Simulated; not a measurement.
# TiPt3 (111): surface energy and levels, part 2 of 3

Aim: for TiPt3, cut the (111) surface, relax it and get its surface energy and levels.

DFT PBE, scalar-relativistic, plane waves, PAW.

### 4 Single point on the unrelaxed (111) slab

The cell repeats along c, and a dipole correction in the vacuum removes the field between the copies.

input.yaml reads:

```yaml
crystal:
  lattice:
    - [5.5835757705, 0.0, 0.0]
    - [-2.7917878853, 4.8355184612, 0.0]
    - [0.0, 0.0, 19.558970526]
  atoms:
    - { symbol: Ti, position: [0.6666666667, 0.3333333333, 0.3834557647] }
    - { symbol: Pt, position: [0.1666666667, 0.8333333333, 0.3834557647] }
    - { symbol: Pt, position: [0.1666666667, 0.3333333333, 0.3834557647] }
    - { symbol: Pt, position: [0.6666666667, 0.8333333333, 0.3834557647] }
    - { symbol: Ti, position: [0.3333333333, 0.6666666667, 0.5] }
    - { symbol: Pt, position: [0.8333333333, 0.1666666667, 0.5] }
    - { symbol: Pt, position: [0.8333333333, 0.6666666667, 0.5] }
    - { symbol: Pt, position: [0.3333333333, 0.1666666667, 0.5] }
    - { symbol: Ti, position: [0.0, 0.0, 0.6165442353] }
    - { symbol: Pt, position: [0.5, 0.5, 0.6165442353] }
    - { symbol: Pt, position: [0.5, 0.0, 0.6165442353] }
    - { symbol: Pt, position: [0.0, 0.5, 0.6165442353] }
basis:
  ecutwfc: 420
kpoints:
  mp_grid: { grid: [9, 9, 1] }
hamiltonian:
  xc: pbe
scf:
  occupations: { method: gaussian, width: 0.1 }
output:
  forces: true
  stress: true
  eigenvalues: true
  write_density: true
  write_potential: true
  elf: true
  volumetric_format: npy
efield:
  axis: 3
  dipole_correction: true
```

Launch:

```sh
$ dft run input.yaml --threads 2 --pin off --max-ram 5120MiB --backend cpu --events-out ev --progress --plain --runs-dir out
```

The log of the run:

```text
Warning: RAYON_NUM_THREADS=2 ignored (pool sized by the plan → 2); use --threads N
Engine: dft, x86_64-unknown-linux-gnu
Pseudopotentials: kind: paw
Pseudopotential: Ti, paw, valence charge 12, recommended cutoff 420 eV (normal), Ti.paw
Pseudopotential: Pt, paw, valence charge 18, recommended cutoff 420 eV (normal), Pt.paw
Functional definition: PBE
  parameter kappa = 0.804
  parameter beta = 0.06672455060314922
  exchange = pbe_x(kappa = kappa, mu = beta*pi^2/3)
  correlation = pbe_c(beta = beta)
Crystal: 12 atoms, lattice volume = 528.082 Å³
Basis set: ecut = 420 eV, 10337 PW (Γ), exchange–correlation on 80×80×270 points (8 copies of the dense FFT grid, shifted against one another)
Bands: 119, of which v1, the nominal top of the filled ones, is band 99 counted from 1 (98 counted from 0)
Symmetry: 6 space group operations
k-points: 12 of 81 (time reversal used)
Non-local potential: Ti, projectors of the file, l = 0: 3, l = 1: 2, l = 2: 3, l = 3: 1
Non-local potential: Pt, projectors of the file, l = 0: 3, l = 1: 2, l = 2: 2, l = 3: 1
PAW form: soft (Blöchl's): semilocal exchange-correlation on the pseudo side does not see the compensation charge
PAW one-centre angular grid: Ti, 590 points (default); XC on 64 Gauss nodes
PAW one-centre angular grid: Pt, 590 points (default); XC on 64 Gauss nodes
Initial density: superposition of atomic densities (neutral atoms: chi_scale 0, normalization atom), corrected by the library's trained network
Initial wavefunctions: pseudopotential atomic-orbital guess
Functional: x = pbe(κ = 0.804, μ = 0.2195149727645171), c = pbe(β = 0.06672455060314922)
SCF iter   1: F=—  HF=-120210.273945 eV  |F-HF|=—  |Δ(HF+E_count)|=         —  Δρ=6.67e-3  dr2=4.83e-1  ethr=1.77e-3  p=0.000 e·Å  D=1.76e-13 V/Å  ΔV_dip=-0.00 eV  dr2_dipole=7.51e-9  V_vac-E_F(+/−)=4.94/4.94 eV  ⟨swp⟩=7.8  Hψ=5859  notcnv=0
efield: sawtooth ramp at fractional position 0.9500 (placed from the atoms, in the widest stretch of the axis that holds none; the zero of the levels goes with the place), width 0.1000; the density the first Hamiltonian is built on has a dipole p = 0.000 e·Å; the dipole correction subtracts the counter field D = 1.76e-13 V/Å, which shifts the + side's vacuum level by -0.00 eV against the − side's; the planar-averaged density in the ramp window peaks in size at 1.8e-5 e/Å³
preconditioner: auto → LDOS  [metal: Δε(μ)=0.029 eV  Ē_g=4.806 eV  σ=0.100 eV  W_gap=0.16  n_scr=98 (ndim 8)  ℏωp=16.3 eV  f_vac=0.579  D(μ)=8.69/eV (n_scr^D=52)  β→1.0]
SCF iter   2: F=—  HF=-120210.332326 eV  |F-HF|=—  |Δ(HF+E_count)|=   5.84e-2  Δρ=9.06e-3  dr2=1.00e0  ethr=2.44e-4  p=-0.000 e·Å  D=-3.86e-6 V/Å  ΔV_dip=0.00 eV  dr2_dipole=2.38e-8  V_vac-E_F(+/−)=5.14/5.14 eV  ⟨swp⟩=2.0  Hψ=2475  notcnv=0  defer=116
SCF iter   3: F=—  HF=-120210.262670 eV  |F-HF|=—  |Δ(HF+E_count)|=   6.97e-2  Δρ=1.31e-3  dr2=1.11e-2  ethr=2.44e-4  p=-0.000 e·Å  D=-3.51e-6 V/Å  ΔV_dip=0.00 eV  dr2_dipole=1.35e-8  V_vac-E_F(+/−)=5.09/5.09 eV  ⟨swp⟩=2.5  Hψ=2041  notcnv=0  defer=114
SCF iter   4: F=—  HF=-120210.263580 eV  |F-HF|=—  |Δ(HF+E_count)|=   9.10e-4  Δρ=3.95e-4  dr2=1.59e-3  ethr=5.59e-6  p=0.000 e·Å  D=8.23e-7 V/Å  ΔV_dip=-0.00 eV  dr2_dipole=3.06e-8  V_vac-E_F(+/−)=5.13/5.13 eV  ⟨swp⟩=2.0  Hψ=2056  notcnv=0  defer=101
SCF iter   5: F=—  HF=-120210.263764 eV  |F-HF|=—  |Δ(HF+E_count)|=   1.84e-4  Δρ=1.50e-4  dr2=1.55e-4  ethr=8.03e-7  p=0.000 e·Å  D=4.59e-7 V/Å  ΔV_dip=-0.00 eV  dr2_dipole=2.79e-9  V_vac-E_F(+/−)=5.13/5.13 eV  ⟨swp⟩=2.0  Hψ=2104  notcnv=0  defer=101
SCF iter   6: F=—  HF=-120210.263849 eV  |F-HF|=—  |Δ(HF+E_count)|=   8.50e-5  Δρ=7.58e-5  dr2=6.55e-5  ethr=7.84e-8  p=0.000 e·Å  D=4.19e-6 V/Å  ΔV_dip=-0.00 eV  dr2_dipole=2.50e-10  V_vac-E_F(+/−)=5.13/5.13 eV  ⟨swp⟩=2.8  Hψ=2029  notcnv=0  defer=101
SCF iter   7: F=—  HF=-120210.264291 eV  |F-HF|=—  |Δ(HF+E_count)|=   4.41e-4  Δρ=1.43e-5  dr2=1.24e-6  ethr=3.31e-8  p=-0.000 e·Å  D=-8.70e-7 V/Å  ΔV_dip=0.00 eV  dr2_dipole=1.98e-10  V_vac-E_F(+/−)=5.13/5.13 eV  ⟨swp⟩=2.0  Hψ=1899  notcnv=0  defer=74
SCF iter   8: F=—  HF=-120210.264292 eV  |F-HF|=—  |Δ(HF+E_count)|=   1.85e-6  Δρ=4.30e-6  dr2=1.86e-7  ethr=6.28e-10  p=0.000 e·Å  D=1.08e-6 V/Å  ΔV_dip=-0.00 eV  dr2_dipole=2.49e-10  V_vac-E_F(+/−)=5.13/5.13 eV  ⟨swp⟩=3.0  Hψ=2593  notcnv=0  defer=74
SCF iter   9: F=-120210.264293 eV  HF=-120210.264293 eV  |F-HF|=2.44e-8  |Δ(HF+E_count)|=   3.51e-7  Δρ=1.48e-6  dr2=1.87e-8  ethr=5.05e-11  p=-0.000 e·Å  D=-4.04e-7 V/Å  ΔV_dip=0.00 eV  dr2_dipole=5.16e-11  V_vac-E_F(+/−)=5.13/5.13 eV  ⟨swp⟩=18.1  Hψ=11337  notcnv=0
SCF 1 converged in 9 iterations: F = -120210.264293 eV  dr2 = 1.87e-8
WARN: The output density's exchange-correlation potential varies sharply where the density is thin. Do not read a vacuum level from v_tot or v_xc, or from such a field of the output density. On a cell that repeats whose density bears no net charge and no dipole along the vacuum's axis use v_es (v_loc + v_h of the components); under efield.dipole_correction with no amplitude use v_es + v_field, which holds any external_charges[].barrier, or the levels of the report's work_function block, which leave it out; under a non-zero efield.amplitude the vacuum is tilted and has no level; on a cell that repeats and bears such a dipole with no correction it is tilted too, and efield.dipole_correction with no amplitude gives each side of its ramp a level where efield: is served; in a cell that repeats whose density bears a net charge (total_charge, or a fill off its count) it is curved and has none; of a slab under crystal.periodic whose density bears no net charge use v_es, which has a level on each side, short of where the two are joined; of another it falls or rises all the way out and has none; of a slab beside external_charges read slab_vacuum_level instead, which it has where they leave it neutral. The grid or the basis barely resolves most such structure, and the values can differ between equally converged runs; as a rule a tighter scf.convergence.dr2_threshold does not remove it. Where the density itself ripples (under the LDA too) a higher basis.ecutwfc lessens it. The files hold the spikes' plane waves up to the density's cutoff. Files: v_tot_of_output_density and the like, and their columns of v_z.tsv (output.write_potential); v_xc_of_output_density and the like, and their columns of v_comp_z.tsv (output.write_potential_components). Measured: with its Gaussian average of σ = 0.25 Å subtracted twice, the exchange-correlation potential is over 0.1 eV at 130 of the grid points where the equally averaged density (valence and model cores) is under 1e-3 e/Å³, and 0.181 eV at the most among them, at an averaged density of 2.8e-8 e/Å³. The input density's (outcome.potential() and, of a run that writes arrays, v_tot and v_xc) is over 0.1 eV, so measured, at 22 points of its own thin density, 0.116 eV at the most. See output.write_potential in the manual, Limitations
SCF converged after 9 iterations
Free energy (F): -120210.264293 eV
Harris-Foulkes:  -120210.264293 eV  (|F-HF|=2.44e-8)
Internal energy: -120210.216071 eV  (E = F + TS)
E sigma→0 (E₀):  -120210.240182 eV
Entropy (-TS):   -0.048222 eV (-4.018 meV/atom)
Fermi energy:    4.048746 eV
Dipole field:    D = 0.000006 V/Å  (p = 0.000016 e·Å, saw-weighted, corrected)
Work function:   Φ+ = 5.1337 eV   Φ− = 5.1338 eV
Levels:          The Fermi level and band energies are counted from a zero that moves with the ramp; work functions are not
--- Per-component energies (eV) ---
  E_band       = -5079.023311
  E_kinetic    = 6539.087330
  E_local      = -204930.934556  (includes V_loc(G=0)·N_el)
  E_nonlocal   = 1814.582733
  E_hartree    = 98844.735891
  E_xc         = -2643.820061
  E_vxc        = -3084.472078  (∫ρ·V_xc dr)
  E_paw        = -88225.342687  (= ΣΔE_a)
  E_vpaw       = -3106.766045  (= ΣTr[D̂ρ^β])
  E_aug_tail   = 0.002178  (compensation charges beyond the density's cutoff)
  E_efield     = 0.000000  (sawtooth field / dipole correction)
  E_vefield    = 0.000000  (∫n·V_field dr)
  E_ewald      = 68391.473101
  E_smearing   = -0.048222  (= −TS)
  E_closure    = 0.000000  (closes the sum)
  Σ components = -120210.264293   (vs F -120210.264293, Δ=0.00e0)
--- Forces (eV/Å), atoms counted from 1 ---
  atom   1  Ti    -0.00000000     0.00000000     0.57108471
  atom   2  Pt     0.68860188    -0.39756448     0.10962785
  atom   3  Pt    -0.00000000     0.79512896     0.10962785
  atom   4  Pt    -0.68860188    -0.39756448     0.10962785
  atom   5  Ti    -0.00000000     0.00000000     0.00001011
  atom   6  Pt     0.00000189    -0.00000109    -0.00000465
  atom   7  Pt    -0.00000000     0.00000218    -0.00000465
  atom   8  Pt    -0.00000189    -0.00000109    -0.00000465
  atom   9  Ti     0.00000000    -0.00000000    -0.57109334
  atom  10  Pt    -0.68860157     0.39756430    -0.10962218
  atom  11  Pt     0.00000000    -0.79512860    -0.10962218
  atom  12  Pt     0.68860157     0.39756430    -0.10962218
  max |Σ_I F_I| component: 4.53e-6 eV/Å
--- Stress (GPa, compression-positive) ---
       -4.213637       0.000000      -0.000000
        0.000000      -4.213637       0.000000
       -0.000000       0.000000      -1.244993
  P = ⅓ Tr σ = -3.2241 GPa (-32.241 kbar)
--- Band table (eV; the first three rows and the last of 12) ---
  k-point 0: bands = ["-94.4770", "-94.4618", "-94.4618", "-94.0127", "-94.0126", "-93.9976", "-93.9976", "-93.9976", "-93.9976", "-53.8162", "-53.7331", "-53.7323", "-48.9345", "-48.7696", "-48.7696", "-48.7138", "-48.6865", "-48.6865", "-48.5912", "-48.5912", "-48.5865", "-48.4182", "-48.4109", "-48.3866", "-48.3866", "-48.3680", "-48.3680", "-48.2490", "-48.2450", "-48.1289", "-48.1289", "-48.1276", "-48.1276", "-48.0995", "-48.0795", "-48.0672", "-48.0672", "-48.0564", "-48.0564", "-30.0902", "-30.0844", "-30.0778", "-30.0778", "-29.9343", "-29.8780", "-29.8780", "-29.8764", "-29.8764", "-4.5739", "-2.8374", "-2.4614", "-2.0222", "-1.9933", "-1.9933", "-1.7646", "-1.6604", "-1.6604", "-1.3251", "-1.2847", "-1.2847", "-1.1052", "-1.0392", "-1.0392", "-0.1095", "0.3054", "0.3054", "0.3264", "0.3264", "0.7251", "0.8979", "0.9430", "1.0339", "1.2396", "1.2396", "1.3901", "1.3901", "1.5697", "1.5697", "1.7696", "1.7696", "1.9109", "1.9109", "2.4543", "2.8804", "2.8804", "2.9041", "2.9041", "3.0199", "3.0199", "3.0457", "3.4117", "3.6904", "3.8389", "3.8389", "4.0912", "4.2719", "4.4968", "4.5511", "4.6085", "4.8410", "4.8410", "5.2731", "5.2731", "5.3364", "5.3364", "5.3689", "5.4906", "5.4906", "5.5181", "5.6226", "5.6226", "5.8849", "5.8849", "6.0941", "6.0941", "7.1134", "7.1134", "7.1527", "7.1527"]
  k-point 1: bands = ["-94.4766", "-94.4622", "-94.4618", "-94.0123", "-94.0122", "-93.9980", "-93.9980", "-93.9976", "-93.9976", "-53.8163", "-53.7332", "-53.7324", "-48.9277", "-48.7694", "-48.7650", "-48.7125", "-48.6875", "-48.6860", "-48.5983", "-48.5942", "-48.5884", "-48.4115", "-48.4044", "-48.3845", "-48.3819", "-48.3672", "-48.3643", "-48.2518", "-48.2482", "-48.1369", "-48.1359", "-48.1303", "-48.1292", "-48.0983", "-48.0794", "-48.0678", "-48.0669", "-48.0574", "-48.0567", "-30.0903", "-30.0846", "-30.0786", "-30.0782", "-29.9344", "-29.8789", "-29.8783", "-29.8775", "-29.8768", "-4.4708", "-2.7374", "-2.3690", "-1.9818", "-1.9553", "-1.9201", "-1.7024", "-1.6265", "-1.5828", "-1.2770", "-1.2632", "-1.2479", "-1.0354", "-0.9834", "-0.9340", "-0.0967", "0.2841", "0.3061", "0.3380", "0.3793", "0.7873", "0.8483", "0.8541", "1.0461", "1.1973", "1.2581", "1.3313", "1.4039", "1.5305", "1.5622", "1.7002", "1.8080", "1.8689", "1.9410", "2.4022", "2.5914", "2.7667", "2.7772", "2.9171", "2.9186", "3.0138", "3.1846", "3.2702", "3.6013", "3.6744", "3.8080", "3.8476", "4.0484", "4.1677", "4.3305", "4.3687", "4.7558", "4.8346", "4.9356", "5.1001", "5.2568", "5.3147", "5.4311", "5.4849", "5.5023", "5.5433", "5.6297", "5.7267", "5.7989", "5.8285", "6.0519", "6.2646", "6.4284", "6.7333", "7.2650", "7.7822"]
  k-point 2: bands = ["-94.4754", "-94.4633", "-94.4618", "-94.0112", "-94.0111", "-93.9992", "-93.9991", "-93.9976", "-93.9976", "-53.8166", "-53.7334", "-53.7328", "-48.9089", "-48.7689", "-48.7523", "-48.7086", "-48.6900", "-48.6843", "-48.6178", "-48.6074", "-48.5890", "-48.3984", "-48.3890", "-48.3734", "-48.3687", "-48.3609", "-48.3537", "-48.2601", "-48.2578", "-48.1600", "-48.1595", "-48.1338", "-48.1330", "-48.0949", "-48.0792", "-48.0694", "-48.0660", "-48.0597", "-48.0575", "-30.0907", "-30.0851", "-30.0803", "-30.0791", "-29.9346", "-29.8812", "-29.8801", "-29.8792", "-29.8777", "-4.1727", "-2.4683", "-2.1590", "-1.9069", "-1.7793", "-1.7171", "-1.5434", "-1.5103", "-1.3637", "-1.2087", "-1.1246", "-1.1237", "-0.8841", "-0.7804", "-0.6377", "-0.0799", "0.2531", "0.2807", "0.3473", "0.5264", "0.6184", "0.7167", "0.9077", "1.0366", "1.1054", "1.2048", "1.2674", "1.4009", "1.4530", "1.5409", "1.5866", "1.7310", "1.8669", "2.0361", "2.1660", "2.2830", "2.3200", "2.6361", "2.6623", "2.7120", "2.8757", "3.0175", "3.0606", "3.1334", "3.1565", "3.4350", "3.6359", "3.6911", "3.7847", "3.8058", "4.1414", "4.3327", "4.5826", "4.8859", "4.9587", "5.0490", "5.1474", "5.1558", "5.3467", "5.4092", "5.4710", "5.4724", "5.5744", "5.6672", "5.9499", "6.0058", "6.4174", "6.8226", "6.9436", "7.4075", "7.6178"]
  k-point 11: bands = ["-94.4694", "-94.4694", "-94.4618", "-94.0052", "-94.0052", "-94.0052", "-94.0051", "-93.9976", "-93.9976", "-53.8174", "-53.7338", "-53.7338", "-48.8160", "-48.8160", "-48.7082", "-48.7002", "-48.6904", "-48.6904", "-48.6341", "-48.6339", "-48.6339", "-48.3518", "-48.3518", "-48.3360", "-48.3327", "-48.3327", "-48.3236", "-48.2550", "-48.2548", "-48.2535", "-48.2535", "-48.1541", "-48.1541", "-48.0788", "-48.0769", "-48.0753", "-48.0753", "-48.0601", "-48.0601", "-30.0899", "-30.0899", "-30.0820", "-30.0820", "-29.9351", "-29.8844", "-29.8836", "-29.8836", "-29.8825", "-2.5261", "-2.5260", "-1.9236", "-1.3447", "-1.0509", "-1.0509", "-0.7702", "-0.7702", "-0.7638", "-0.6318", "-0.5546", "-0.5546", "-0.4006", "-0.4006", "-0.1498", "-0.0683", "0.0140", "0.0140", "0.1139", "0.1140", "0.5473", "0.5473", "0.5950", "0.6015", "0.8226", "0.8226", "0.9231", "0.9585", "0.9585", "1.2448", "1.5000", "1.5578", "1.5578", "1.5778", "1.7294", "1.7294", "1.8344", "1.9505", "1.9505", "1.9937", "2.2103", "2.2703", "2.2703", "2.6200", "2.6200", "3.2264", "3.3124", "3.3132", "3.3132", "3.5423", "3.5423", "4.1152", "4.3615", "4.3615", "4.8491", "4.8491", "4.8917", "4.9656", "4.9656", "5.0824", "5.0918", "5.2464", "5.2464", "5.4226", "5.4226", "5.5162", "6.5369", "6.5369", "7.0487", "9.2413", "9.2413"]
```

It took 85 s on 2 threads of Intel Xeon at 2.50GHz (Skylake/Cascade Lake), shared host; peak memory 1.3 GiB.

From the log: work function 5.13 eV.

Plane-averaged electrostatic potential energy of an electron across the slab, counted from the Fermi level:

(z (Å), V (eV)): (1.74, 5.13), (2.03, 5.13), (2.32, 5.13), (2.61, 5.13), (3.19, 5.13), (3.48, 5.13), (3.77, 5.13), (4.06, 5.13), (4.35, 5.12), (4.64, 5.10), (4.93, 5.06), (5.51, 4.80), (5.80, 4.42), (6.09, 3.58), (6.37, 1.77), (6.66, -2.76), (6.95, -11.37), (7.24, -18.94), (7.82, -17.63), (8.11, -9.49), (8.40, -2.12), (8.69, -0.54), (8.98, -4.52), (9.27, -13.08), (9.56, -20.07), (10.14, -17.09), (10.43, -8.61), (10.72, -1.72), (11.01, -0.64), (11.30, -5.26), (11.59, -13.88), (11.88, -20.25), (12.46, -15.61), (12.75, -6.81), (13.04, 0.08), (13.33, 2.85), (13.62, 4.08), (13.91, 4.64), (14.20, 4.91), (14.78, 5.08), (15.07, 5.11), (15.36, 5.12), (15.65, 5.13), (15.94, 5.13), (16.23, 5.13), (16.52, 5.13), (17.10, 5.13), (17.39, 5.13), (17.68, 5.13), (17.97, 5.13)

Density in a lattice plane of the grid's cell (edges 5.58 and 5.58 Å, at 0.383 of the third edge), which holds Ti and Pt.

Ten even steps from ' ' (0.23 e/Å³) to '@' (11.33 e/Å³):
```
      ..--====--..            ..--====--..      
    ::++##%%**==..          ::++##%%**==..      
  ::++%%@@@@**--..        ::++%%@@@@**--..      
..--##@@@@##==..        ..--##@@@@##==..        
..==**##**==..          ..==**##**==..          
..::----::..            ..::----::..            
    ..                      ..                  
                                                
                                                
          ......                                
      ..--====--..            ..::----..        
    ::++##%%**==..          ..==****++::        
  ::++%%@@@@**--..        ..==##%%%%++::        
..--##@@@@##==..          ::++##%%**--          
..--**##**--..            ::==++==::            
..::----::..              ..::::..              
    ..                                          
                                                
                                                
          ......                  ......        
```
Columns run along the first of these edges and rows up along the second, over one cell in 24 and 20 even steps from the bottom left corner. Atoms in the plane (fractional): Ti at (0.67, 0.33), Pt at (0.17, 0.83), Pt at (0.17, 0.33), Pt at (0.67, 0.83).

ELF in the same plane.

Ten even steps from '0' (0.08) to '9' (0.69):
```
334678886434434688875333
347999985334346999986333
369999974333369999975333
589999863333589999853333
689998632323689998533333
578765323323567875433334
454433333333345544433444
433333323333333443222344
444333333334444321100134
443345654334431023431013
434578875334312578874113
447899986443126865784124
479999985441168401783134
589999864420387216841244
589998543310488788411334
578764333310368763113333
345433344320122211234333
333333334432111123433333
333333334443333444433333
333345665444444456554333
```
Columns run along the first of these edges and rows up along the second, over one cell in 24 and 20 even steps from the bottom left corner. Atoms in the plane (fractional): Ti at (0.67, 0.33), Pt at (0.17, 0.83), Pt at (0.17, 0.33), Pt at (0.67, 0.83).

Both are smooth fields of the valence electrons: close to the nuclei they are not physical.

[end of part 2 of 3]
